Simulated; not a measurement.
# TiSi: structure and electronic properties, part 2 of 3

This session takes TiSi and sets out to relax cell and atoms and see how the gap depends on the functional.

DFT PBE, scalar-relativistic, plane waves, PAW. Steps at another level of theory say so in their titles or inputs.

## 3. The relaxation

Input file input.yaml:

```yaml
crystal:
  lattice:
    - [6.51223075, 0.0, 0.0]
    - [0.0, 3.63174164, 0.0]
    - [0.0, 0.0, 4.99348361]
  atoms:
    - { symbol: Ti, position: [0.67568383, 0.25, 0.37178419] }
    - { symbol: Ti, position: [0.32431617, 0.75, 0.62821581] }
    - { symbol: Ti, position: [0.82431617, 0.75, 0.87178419] }
    - { symbol: Ti, position: [0.17568383, 0.25, 0.12821581] }
    - { symbol: Si, position: [0.54392999, 0.25, 0.85539789] }
    - { symbol: Si, position: [0.45607001, 0.75, 0.14460211] }
    - { symbol: Si, position: [0.95607001, 0.75, 0.35539789] }
    - { symbol: Si, position: [0.04392999, 0.25, 0.64460211] }
basis:
  ecutwfc: 420
kpoints:
  mp_grid: { grid: [6, 10, 8] }
hamiltonian:
  xc: pbe
scf:
  occupations: { method: gaussian, width: 0.1 }
output:
  forces: true
  stress: true
  eigenvalues: true
relax:
  adjacent_minimum: "off"
  f_tol: 0.005
  max_steps: 80
  cell: { stress_tol: 0.05 }
```

The run is started by

```
$ dft run input.yaml --threads 2 --pin off --max-ram 5120MiB --backend cpu --events-out ev --progress --plain --runs-dir out
```

Output:

```text
Warning: RAYON_NUM_THREADS=2 ignored (pool sized by the plan → 2); use --threads N
Engine: dft, x86_64-unknown-linux-gnu
Pseudopotentials: kind: paw
Pseudopotential: Ti, paw, valence charge 12, recommended cutoff 420 eV (normal), Ti.paw
Pseudopotential: Si, paw, valence charge 4, recommended cutoff 420 eV (normal), Si.paw
Functional definition: PBE
  parameter kappa = 0.804
  parameter beta = 0.06672455060314922
  exchange = pbe_x(kappa = kappa, mu = beta*pi^2/3)
  correlation = pbe_c(beta = beta)
Crystal: 8 atoms, lattice volume = 118.100 Å³
Basis set: ecut = 420 eV, 2293 PW (Γ), exchange–correlation on 90×50×72 points (8 copies of the dense FFT grid, shifted against one another)
Bands: 40, of which v1, the nominal top of the filled ones, is band 32 counted from 1 (31 counted from 0)
Symmetry: 8 space group operations
Space group: Pnma (ITA 62), of the structure as read, at distance tolerance 4.9e-5 Å
k-points: 120 of 480
Non-local potential: Ti, projectors of the file, l = 0: 3, l = 1: 2, l = 2: 3, l = 3: 1
Non-local potential: Si, projectors of the file, l = 0: 2, l = 1: 2, l = 2: 2
PAW form: soft (Blöchl's): semilocal exchange-correlation on the pseudo side does not see the compensation charge
PAW one-centre angular grid: Ti, 590 points (default); XC on 64 Gauss nodes
PAW one-centre angular grid: Si, 110 points (default); XC on 64 Gauss nodes
Initial density: superposition of atomic densities (neutral atoms: chi_scale 0, normalization atom), corrected by the library's trained network
Initial wavefunctions: pseudopotential atomic-orbital guess
Functional: x = pbe(κ = 0.804, μ = 0.2195149727645171), c = pbe(β = 0.06672455060314922)
SCF iter   1: F=—  HF=-12548.097003 eV  |F-HF|=—  |Δ(HF+E_count)|=         —  Δρ=4.50e-3  dr2=2.52e-2  ethr=1.77e-3  ⟨swp⟩=5.9  Hψ=20102  notcnv=0
preconditioner: auto → Kerker (q_TF=auto, 2.463 Å⁻¹)  [metal: Δε(μ)=0.010 eV  Ē_g=5.301 eV  σ=0.100 eV  W_gap=0.05  n_scr=32 (ndim 8)  ℏωp=19.3 eV  f_vac=0.000  D(μ)=2.12/eV (n_scr^D=10)]
SCF iter   2: F=—  HF=-12548.092092 eV  |F-HF|=—  |Δ(HF+E_count)|=   4.91e-3  Δρ=2.17e-3  dr2=5.01e-3  ethr=3.94e-5  ⟨swp⟩=2.0  Hψ=6467  notcnv=0  defer=2
SCF iter   3: F=—  HF=-12548.091249 eV  |F-HF|=—  |Δ(HF+E_count)|=   8.43e-4  Δρ=7.17e-4  dr2=8.67e-4  ethr=7.82e-6  ⟨swp⟩=2.7  Hψ=7583  notcnv=0  defer=2
SCF iter   4: F=—  HF=-12548.091102 eV  |F-HF|=—  |Δ(HF+E_count)|=   1.47e-4  Δρ=1.84e-4  dr2=5.00e-5  ethr=1.35e-6  ⟨swp⟩=2.0  Hψ=6227  notcnv=0  defer=2
SCF iter   5: F=—  HF=-12548.091143 eV  |F-HF|=—  |Δ(HF+E_count)|=   4.10e-5  Δρ=3.97e-5  dr2=1.30e-6  ethr=7.82e-8  ⟨swp⟩=2.0  Hψ=6432  notcnv=0  defer=2
SCF iter   6: F=-12548.091143 eV  HF=-12548.091143 eV  |F-HF|=1.50e-8  |Δ(HF+E_count)|=   7.55e-9  Δρ=9.05e-6  dr2=9.00e-8  ethr=1.56e-10  ⟨swp⟩=8.1  Hψ=20910  notcnv=0
SCF 1 converged in 6 iterations: F = -12548.091143 eV  dr2 = 9.00e-8
relax step   1: F+E_penalty+E_count = -12548.09114283 eV  Δ(F+E_penalty+E_count) = +0.000e0 eV  max|allowed force component| = 8.980e-2 eV/Å  Δτ_max = 0.0000 Å  P = +1.643 GPa  Ω = 118.100 Å³  (6 SCF iters, dr2 threshold 1.00e-7 eV, accepted)
Crystal: 8 atoms, lattice volume = 119.414 Å³
Basis set: ecut = 420 eV, 2317 PW (Γ), exchange–correlation on 90×50×72 points (8 copies of the dense FFT grid, shifted against one another)
Initial density: handed on by an earlier stage of this run
Initial wavefunctions: those handed on with the density
iter 1 solved again at ethr=6.13e-7 eV; its pass at ethr=3.10e-3 eV (dr2=3.92e-4 eV) is discarded
SCF iter   1: F=—  HF=-12548.098271 eV  |F-HF|=—  |Δ(HF+E_count)|=         —  Δρ=6.39e-4  dr2=5.94e-4  ethr=6.13e-7  ⟨swp⟩=2.2  Hψ=24200  notcnv=0
preconditioner: auto → Kerker (q_TF=auto, 2.459 Å⁻¹)  [metal: Δε(μ)=0.011 eV  Ē_g=5.281 eV  σ=0.100 eV  W_gap=0.06  n_scr=32 (ndim 8)  ℏωp=19.2 eV  f_vac=0.000  D(μ)=2.12/eV (n_scr^D=10)]
SCF iter   2: F=—  HF=-12548.098158 eV  |F-HF|=—  |Δ(HF+E_count)|=   1.13e-4  Δρ=2.74e-4  dr2=7.19e-5  ethr=6.13e-7  ⟨swp⟩=2.2  Hψ=6933  notcnv=0
SCF iter   3: F=—  HF=-12548.098144 eV  |F-HF|=—  |Δ(HF+E_count)|=   1.41e-5  Δρ=1.20e-4  dr2=1.59e-5  ethr=1.12e-7  ⟨swp⟩=2.5  Hψ=6445  notcnv=0
iter 4 did not close the SCF: its close was put off for the readings that it lacked (scf_convergence_deferred on its scf_iter line)
SCF iter   4: F=-12548.098140 eV  HF=-12548.098141 eV  |F-HF|=3.79e-7  |Δ(HF+E_count)|=   2.96e-6  Δρ=2.05e-5  dr2=6.60e-7  ethr=2.49e-8  ⟨swp⟩=2.0  Hψ=6723  notcnv=0
iter 5 did not close the SCF: its close was put off for the readings that it lacked (scf_convergence_deferred on its scf_iter line)
SCF iter   5: F=-12548.098141 eV  HF=-12548.098141 eV  |F-HF|=2.94e-8  |Δ(HF+E_count)|=   1.33e-7  Δρ=6.14e-6  dr2=4.86e-8  ethr=1.03e-9  ⟨swp⟩=2.0  Hψ=6608  notcnv=0
SCF iter   6: F=-12548.098141 eV  HF=-12548.098141 eV  |F-HF|=3.82e-10  |Δ(HF+E_count)|=   6.06e-9  Δρ=1.10e-6  dr2=1.01e-9  ethr=7.60e-11  ⟨swp⟩=1.5  Hψ=13490  notcnv=0
SCF 2 converged in 6 iterations: F = -12548.098141 eV  dr2 = 1.01e-9
relax step   2: F+E_penalty+E_count = -12548.09814064 eV  Δ(F+E_penalty+E_count) = -6.998e-3 eV  max|allowed force component| = 6.587e-2 eV/Å  Δτ_max = 0.0035 Å  P = -0.013 GPa  Ω = 119.414 Å³  energy of the carried Pulay correction = -1.992e-4 eV  (6 SCF iters, dr2 threshold 8.00e-7 eV, accepted)
Crystal: 8 atoms, lattice volume = 119.386 Å³
iter 1 solved again at ethr=1.99e-7 eV; its pass at ethr=3.10e-3 eV (dr2=1.27e-4 eV) is discarded
SCF iter   1: F=—  HF=-12548.098822 eV  |F-HF|=—  |Δ(HF+E_count)|=         —  Δρ=2.65e-4  dr2=1.46e-4  ethr=1.99e-7  ⟨swp⟩=2.9  Hψ=23420  notcnv=0
preconditioner: auto → Kerker (q_TF=auto, 2.459 Å⁻¹)  [metal: Δε(μ)=0.023 eV  Ē_g=5.283 eV  σ=0.100 eV  W_gap=0.13  n_scr=32 (ndim 8)  ℏωp=19.2 eV  f_vac=0.000  D(μ)=2.08/eV (n_scr^D=10)]
SCF iter   2: F=—  HF=-12548.098837 eV  |F-HF|=—  |Δ(HF+E_count)|=   1.45e-5  Δρ=1.52e-4  dr2=4.79e-5  ethr=1.99e-7  ⟨swp⟩=2.2  Hψ=6224  notcnv=0
SCF iter   3: F=—  HF=-12548.098822 eV  |F-HF|=—  |Δ(HF+E_count)|=   1.42e-5  Δρ=4.17e-5  dr2=3.14e-6  ethr=7.49e-8  ⟨swp⟩=2.0  Hψ=6721  notcnv=0
iter 4 did not close the SCF: its close was put off for the readings that it lacked (scf_convergence_deferred on its scf_iter line)
SCF iter   4: F=-12548.098821 eV  HF=-12548.098821 eV  |F-HF|=6.19e-8  |Δ(HF+E_count)|=   8.46e-7  Δρ=9.96e-6  dr2=1.25e-7  ethr=4.90e-9  ⟨swp⟩=2.1  Hψ=7036  notcnv=0
iter 5 did not close the SCF: its close was put off for the readings that it lacked (scf_convergence_deferred on its scf_iter line)
SCF iter   5: F=-12548.098821 eV  HF=-12548.098821 eV  |F-HF|=2.26e-9  |Δ(HF+E_count)|=   3.06e-8  Δρ=2.69e-6  dr2=7.94e-9  ethr=1.96e-10  ⟨swp⟩=2.3  Hψ=7014  notcnv=0
SCF iter   6: F=-12548.098821 eV  HF=-12548.098821 eV  |F-HF|=9.28e-11  |Δ(HF+E_count)|=   1.06e-9  Δρ=5.04e-7  dr2=2.63e-10  ethr=1.24e-11  ⟨swp⟩=1.6  Hψ=13042  notcnv=0
SCF 3 converged in 6 iterations: F = -12548.098821 eV  dr2 = 2.63e-10
relax step   3: F+E_penalty+E_count = -12548.09882145 eV  Δ(F+E_penalty+E_count) = -6.808e-4 eV  max|allowed force component| = 1.673e-2 eV/Å  Δτ_max = 0.0030 Å  P = -0.012 GPa  Ω = 119.386 Å³  energy of the carried Pulay correction = -1.950e-4 eV  (6 SCF iters, dr2 threshold 2.71e-7 eV, accepted)
Crystal: 8 atoms, lattice volume = 119.397 Å³
iter 1 solved again at ethr=1.43e-7 eV; its pass at ethr=3.10e-3 eV (dr2=9.14e-5 eV) is discarded
SCF iter   1: F=—  HF=-12548.098734 eV  |F-HF|=—  |Δ(HF+E_count)|=         —  Δρ=2.76e-4  dr2=1.12e-4  ethr=1.43e-7  ⟨swp⟩=3.0  Hψ=23692  notcnv=0
preconditioner: auto → Kerker (q_TF=auto, 2.459 Å⁻¹)  [metal: Δε(μ)=0.014 eV  Ē_g=5.284 eV  σ=0.100 eV  W_gap=0.08  n_scr=32 (ndim 8)  ℏωp=19.2 eV  f_vac=0.000  D(μ)=2.12/eV (n_scr^D=10)]
SCF iter   2: F=—  HF=-12548.098716 eV  |F-HF|=—  |Δ(HF+E_count)|=   1.87e-5  Δρ=1.54e-4  dr2=3.83e-5  ethr=1.43e-7  ⟨swp⟩=1.3  Hψ=5065  notcnv=0
SCF iter   3: F=—  HF=-12548.098746 eV  |F-HF|=—  |Δ(HF+E_count)|=   2.99e-5  Δρ=3.27e-5  dr2=1.70e-6  ethr=5.98e-8  ⟨swp⟩=2.0  Hψ=6646  notcnv=0
SCF iter   4: F=—  HF=-12548.098743 eV  |F-HF|=—  |Δ(HF+E_count)|=   2.12e-6  Δρ=1.04e-5  dr2=1.29e-7  ethr=2.66e-9  ⟨swp⟩=2.6  Hψ=8240  notcnv=0
iter 5 did not close the SCF: its close was put off for the readings that it lacked (scf_convergence_deferred on its scf_iter line)
SCF iter   5: F=-12548.098743 eV  HF=-12548.098743 eV  |F-HF|=5.60e-10  |Δ(HF+E_count)|=   2.55e-8  Δρ=3.10e-6  dr2=8.36e-9  ethr=2.02e-10  ⟨swp⟩=2.0  Hψ=6372  notcnv=0
SCF iter   6: F=-12548.098743 eV  HF=-12548.098743 eV  |F-HF|=9.82e-11  |Δ(HF+E_count)|=  3.06e-10  Δρ=5.72e-7  dr2=3.25e-10  ethr=1.31e-11  ⟨swp⟩=2.1  Hψ=15100  notcnv=0
SCF 4 converged in 6 iterations: F = -12548.098743 eV  dr2 = 3.25e-10
relax step   4: F+E_penalty+E_count = -12548.09874344 eV  Δ(F+E_penalty+E_count) = +7.801e-5 eV  max|allowed force component| = 1.063e-2 eV/Å  Δτ_max = 0.0026 Å  P = -0.008 GPa  Ω = 119.397 Å³  energy of the carried Pulay correction = -1.965e-4 eV  (6 SCF iters, dr2 threshold 1.75e-8 eV, rejected (line search))
Crystal: 8 atoms, lattice volume = 119.381 Å³
iter 1 solved again at ethr=5.13e-8 eV; its pass at ethr=3.10e-3 eV (dr2=3.28e-5 eV) is discarded
SCF iter   1: F=—  HF=-12548.098857 eV  |F-HF|=—  |Δ(HF+E_count)|=         —  Δρ=1.75e-4  dr2=4.19e-5  ethr=5.13e-8  ⟨swp⟩=3.1  Hψ=24267  notcnv=0
preconditioner: auto → Kerker (q_TF=auto, 2.459 Å⁻¹)  [metal: Δε(μ)=0.021 eV  Ē_g=5.284 eV  σ=0.100 eV  W_gap=0.12  n_scr=32 (ndim 8)  ℏωp=19.2 eV  f_vac=0.000  D(μ)=2.09/eV (n_scr^D=10)]
SCF iter   2: F=—  HF=-12548.098901 eV  |F-HF|=—  |Δ(HF+E_count)|=   4.37e-5  Δρ=9.82e-5  dr2=1.47e-5  ethr=5.13e-8  ⟨swp⟩=1.2  Hψ=5015  notcnv=0
SCF iter   3: F=—  HF=-12548.098886 eV  |F-HF|=—  |Δ(HF+E_count)|=   1.48e-5  Δρ=1.87e-5  dr2=5.39e-7  ethr=2.30e-8  ⟨swp⟩=2.0  Hψ=6584  notcnv=0
SCF iter   4: F=—  HF=-12548.098886 eV  |F-HF|=—  |Δ(HF+E_count)|=   3.09e-7  Δρ=6.55e-6  dr2=5.28e-8  ethr=8.42e-10  ⟨swp⟩=2.6  Hψ=8252  notcnv=0
SCF iter   5: F=—  HF=-12548.098886 eV  |F-HF|=—  |Δ(HF+E_count)|=   1.01e-8  Δρ=2.03e-6  dr2=3.44e-9  ethr=8.24e-11  ⟨swp⟩=2.2  Hψ=6722  notcnv=0
SCF iter   6: F=—  HF=-12548.098886 eV  |F-HF|=—  |Δ(HF+E_count)|=  4.02e-10  Δρ=3.56e-7  dr2=1.34e-10  ethr=5.38e-12  ⟨swp⟩=2.4  Hψ=6773  notcnv=0
SCF iter   7: F=-12548.098886 eV  HF=-12548.098886 eV  |F-HF|=0.00e0  |Δ(HF+E_count)|=  1.82e-12  Δρ=7.36e-8  dr2=3.95e-12  ethr=1.00e-12  ⟨swp⟩=4.0  Hψ=14581  notcnv=0
SCF 5 converged in 7 iterations: F = -12548.098886 eV  dr2 = 3.95e-12
relax step   5: F+E_penalty+E_count = -12548.09888648 eV  Δ(F+E_penalty+E_count) = -6.503e-5 eV  max|allowed force component| = 8.702e-4 eV/Å  Δτ_max = 0.0014 Å  P = -0.000 GPa  Ω = 119.381 Å³  energy of the carried Pulay correction = -1.942e-4 eV  (7 SCF iters, accepted)
Initial wavefunctions: pseudopotential atomic-orbital guess (no wavefunctions were taken with the density)
iter 1 solved again at ethr=3.21e-7 eV; its pass at ethr=3.10e-3 eV (dr2=2.05e-4 eV) is discarded
SCF iter   1: F=—  HF=-12548.099006 eV  |F-HF|=—  |Δ(HF+E_count)|=         —  Δρ=8.92e-5  dr2=2.07e-7  ethr=3.21e-7  ⟨swp⟩=3.3  Hψ=31865  notcnv=0
eigensolver tolerance schedule: the retry pair's looser diagonalisation over-reported the residual by 988.11 of it (diagonalisation noise at 0.11 of the residual, at the tolerance the schedule requests for it); recorded, not acted on — ethr = c·dr2/N_el stays at c = 1.0e-1
SCF iter   2: F=—  HF=-12548.099067 eV  |F-HF|=—  |Δ(HF+E_count)|=   6.11e-5  Δρ=4.52e-5  dr2=5.30e-8  ethr=3.24e-10  ⟨swp⟩=2.2  Hψ=6873  notcnv=0
SCF iter   3: F=—  HF=-12548.099073 eV  |F-HF|=—  |Δ(HF+E_count)|=   6.23e-6  Δρ=1.56e-6  dr2=1.28e-9  ethr=8.29e-11  ⟨swp⟩=1.0  Hψ=4800  notcnv=0
iter 4 did not close the SCF: its close was put off for the readings that it lacked (scf_convergence_deferred on its scf_iter line)
SCF iter   4: F=-12548.099073 eV  HF=-12548.099073 eV  |F-HF|=1.64e-11  |Δ(HF+E_count)|=   3.78e-9  Δρ=2.27e-7  dr2=2.38e-11  ethr=1.99e-12  ⟨swp⟩=3.0  Hψ=8866  notcnv=0
iter 5 did not close the SCF: its close was put off for the readings that it lacked (scf_convergence_deferred on its scf_iter line)
SCF iter   5: F=-12548.099073 eV  HF=-12548.099073 eV  |F-HF|=1.82e-12  |Δ(HF+E_count)|=  1.64e-11  Δρ=1.17e-7  dr2=8.45e-12  ethr=1.00e-12  ⟨swp⟩=1.0  Hψ=4800  notcnv=0
iter 6 did not close the SCF: its close was put off for the readings that it lacked (scf_convergence_deferred on its scf_iter line)
SCF iter   6: F=-12548.099073 eV  HF=-12548.099073 eV  |F-HF|=0.00e0  |Δ(HF+E_count)|=  1.82e-12  Δρ=9.42e-9  dr2=6.82e-14  ethr=1.00e-12  ⟨swp⟩=1.0  Hψ=4800  notcnv=0
iter 7 did not close the SCF: its close was put off for the readings that it lacked (scf_convergence_deferred on its scf_iter line)
SCF iter   7: F=-12548.099073 eV  HF=-12548.099073 eV  |F-HF|=3.64e-12  |Δ(HF+E_count)|=  3.64e-12  Δρ=1.68e-9  dr2=1.94e-15  ethr=1.00e-12  ⟨swp⟩=1.0  Hψ=4800  notcnv=0
SCF iter   8: F=-12548.099073 eV  HF=-12548.099073 eV  |F-HF|=0.00e0  |Δ(HF+E_count)|=  3.64e-12  Δρ=9.93e-10  dr2=1.34e-15  ethr=1.00e-12  ⟨swp⟩=1.1  Hψ=10198  notcnv=0
SCF 6 converged in 8 iterations: F = -12548.099073 eV  dr2 = 1.34e-15
relax step   6: F+E_penalty+E_count = -12548.09907294 eV  Δ(F+E_penalty+E_count) = -1.865e-4 eV  max|allowed force component| = 8.863e-4 eV/Å  Δτ_max = 0.0000 Å  P = +0.001 GPa  Ω = 119.381 Å³  stress off target by 4.55e-3 GPa  SCF on the basis re-selected at this cell (its energy is not comparable with the rows above)  (8 SCF iters)
basis re-selected at this cell: Δ(F+E_penalty+E_count) = -1.865e-4 eV, ΔP = +0.001 GPa vs the last step (what re-selecting the basis moved, of the pressure what is left beyond the Pulay correction that the steps carried, after the strain that the cell walked since its last selection, with what the two solves' SCF thresholds leave and, on support functions, any second-order correction that the steps lacked; it is no measure of the basis error at this ecutwfc). This SCF's stress stands 4.55e-3 GPa from its target on what of the cell is left free (relax.cell.stress_tol is 5.00e-2 GPa) and its largest allowed force component is 8.86e-4 eV/Å (relax.f_tol is 5.00e-3 eV/Å): within both
SCF converged after 8 iterations
Free energy (F): -12548.099073 eV
Harris-Foulkes:  -12548.099073 eV  (|F-HF|=0.00e0)
Internal energy: -12548.088630 eV  (E = F + TS)
E sigma→0 (E₀):  -12548.093851 eV
Entropy (-TS):   -0.010443 eV (-1.305 meV/atom)
Fermi energy:    12.832808 eV
--- Per-component energies (eV) ---
  E_band       = -554.469457
  E_kinetic    = 1264.798850
  E_local      = -3733.312435  (includes V_loc(G=0)·N_el)
  E_nonlocal   = 135.594955
  E_hartree    = 1579.632127
  E_xc         = -619.331919
  E_vxc        = -686.573638  (∫ρ·V_xc dr)
  E_paw        = -6242.238787  (= ΣΔE_a)
  E_vpaw       = -694.241954  (= ΣTr[D̂ρ^β])
  E_aug_tail   = 0.000512  (compensation charges beyond the density's cutoff)
  E_ewald      = -4933.231934
  E_smearing   = -0.010443  (= −TS)
  E_closure    = -0.000000  (closes the sum)
  Σ components = -12548.099073   (vs F -12548.099073, Δ=0.00e0)
--- Forces (eV/Å), atoms counted from 1 ---
  atom   1  Ti    -0.00039043     0.00000000    -0.00002989
  atom   2  Ti     0.00039043    -0.00000000     0.00002989
  atom   3  Ti     0.00039043    -0.00000000    -0.00002989
  atom   4  Ti    -0.00039043     0.00000000     0.00002989
  atom   5  Si    -0.00088632     0.00000000    -0.00050738
  atom   6  Si     0.00088632    -0.00000000     0.00050738
  atom   7  Si     0.00088632    -0.00000000    -0.00050738
  atom   8  Si    -0.00088632     0.00000000     0.00050738
  max |Σ_I F_I| component: 8.94e-18 eV/Å
--- Stress (GPa, compression-positive) ---
       -0.000145       0.000000       0.000000
        0.000000      -0.002361       0.000000
        0.000000       0.000000       0.004546
  P = ⅓ Tr σ = 0.0007 GPa (0.007 kbar)
--- Band table (eV; the first three rows and the last of 120) ---
  k-point 0: bands = ["-43.9518", "-43.9342", "-43.9245", "-43.9165", "-20.3238", "-20.3214", "-20.2895", "-20.2625", "-20.2581", "-20.2353", "-20.2181", "-20.1889", "-20.1589", "-20.1588", "-20.1481", "-20.1165", "1.0156", "2.6131", "6.2058", "6.4648", "8.1915", "9.0978", "9.1133", "9.5774", "10.1476", "10.6230", "10.6685", "10.8238", "12.1569", "12.3497", "12.5149", "12.6434", "13.1594", "13.3982", "13.4604", "13.4896", "13.8526", "14.0319", "14.1641", "15.0131"]
  k-point 1: bands = ["-43.9508", "-43.9335", "-43.9256", "-43.9171", "-20.3324", "-20.3113", "-20.2796", "-20.2683", "-20.2597", "-20.2305", "-20.2158", "-20.1917", "-20.1626", "-20.1612", "-20.1480", "-20.1198", "1.0900", "2.5894", "6.1268", "6.5502", "7.7322", "9.0573", "9.5789", "9.6013", "10.0478", "10.5561", "10.7367", "10.9374", "12.2568", "12.4175", "12.5190", "12.5356", "13.0568", "13.3278", "13.5180", "13.6012", "13.7891", "14.0653", "14.1363", "14.7383"]
  k-point 2: bands = ["-43.9479", "-43.9315", "-43.9287", "-43.9188", "-20.3369", "-20.2964", "-20.2872", "-20.2577", "-20.2518", "-20.2282", "-20.2094", "-20.1998", "-20.1729", "-20.1676", "-20.1475", "-20.1282", "1.3022", "2.4958", "5.9689", "6.7097", "7.1918", "8.8970", "9.5998", "9.9376", "10.2388", "10.3040", "10.9588", "11.2039", "12.2428", "12.4669", "12.5336", "12.5966", "12.7741", "13.3304", "13.5462", "13.7044", "13.8479", "14.0426", "14.1506", "14.5407"]
  k-point 119: bands = ["-43.9293", "-43.9293", "-43.9293", "-43.9293", "-20.3245", "-20.3245", "-20.3245", "-20.3245", "-20.2297", "-20.2297", "-20.2297", "-20.2297", "-20.1515", "-20.1515", "-20.1515", "-20.1515", "4.3260", "4.3260", "4.3260", "4.3260", "8.1351", "8.1351", "8.1351", "8.1351", "10.5525", "10.5525", "10.5525", "10.5525", "11.5251", "11.5251", "11.5251", "11.5251", "14.0824", "14.0824", "14.0824", "14.0824", "14.5681", "14.5681", "14.5681", "14.5681"]
--- Relaxed structure (5 steps of the walk, 4 accepted, 1 SCFs on fresh bases) ---
  F+E_penalty+E_count = -12548.09907294 eV   max|allowed force component| = 8.863e-4 eV/Å   (the final SCF, on the basis selected at the relaxed cell)
  cell:  # Å, volume = 119.3809 Å³
    - [6.531615227566035, -1.5977205899017731e-34, -1.917264707882128e-34]
    - [-7.128136109650764e-35, 3.649679898361594, -1.6038306246714216e-34]
    - [-1.470130629944408e-34, -2.205195944916612e-34, 5.00794510291519]
  atoms:
    - { symbol: Ti, position: [0.6761375936828378, 0.24999999999999997, 0.37112300972523804] }
    - { symbol: Ti, position: [0.3238624063171623, 0.75, 0.6288769902747618] }
    - { symbol: Ti, position: [0.8238624063171622, 0.75, 0.8711230097252382] }
    - { symbol: Ti, position: [0.17613759368283777, 0.24999999999999997, 0.1288769902747619] }
    - { symbol: Si, position: [0.5441529981008337, 0.24999999999999997, 0.8541902001420408] }
    - { symbol: Si, position: [0.4558470018991663, 0.75, 0.14580979985795908] }
    - { symbol: Si, position: [0.9558470018991663, 0.75, 0.35419020014204083] }
    - { symbol: Si, position: [0.04415299810083376, 0.24999999999999997, 0.645809799857959] }
```

Wall time 32 s (2 threads of AMD EPYC 9R45 (Zen 5), shared host); peak memory 0.76 GiB.

Step by step:

```csv
step,energy from step 1 (eV/cell),largest force component (eV/Å),pressure (GPa),volume (Å³)
1,0.0000,0.0898,1.64,118.10
2,-0.0070,0.0659,-0.01,119.41
3,-0.0077,0.0167,-0.01,119.39
4,-0.0076,0.0106,-0.01,119.40
5,-0.0077,0.0009,0.00,119.38
6,-0.0079,0.0009,0.00,119.38
```

Step 1 is the start. Step 6 repeats the geometry before it on a plane-wave basis chosen anew for that cell, so its energy need not be comparable with the rows above. Step 4 was tried and not accepted.

|  | before | after | change |
| --- | --- | --- | --- |
| a (Å) | 6.512 | 6.532 | +0.3 % |
| b (Å) | 3.632 | 3.650 | +0.5 % |
| c (Å) | 4.993 | 5.008 | +0.3 % |
| volume (Å³/atom) | 14.76 | 14.92 | +1.1 % |
| shortest distance (Å) | 2.390 | 2.407 | +0.7 % |
| space group (0.01 Å) | Pnma | Pnma | same |

Forces and stress were held to the start's 8 operations: a distortion of lower symmetry was not tested.

[end of part 2 of 3]
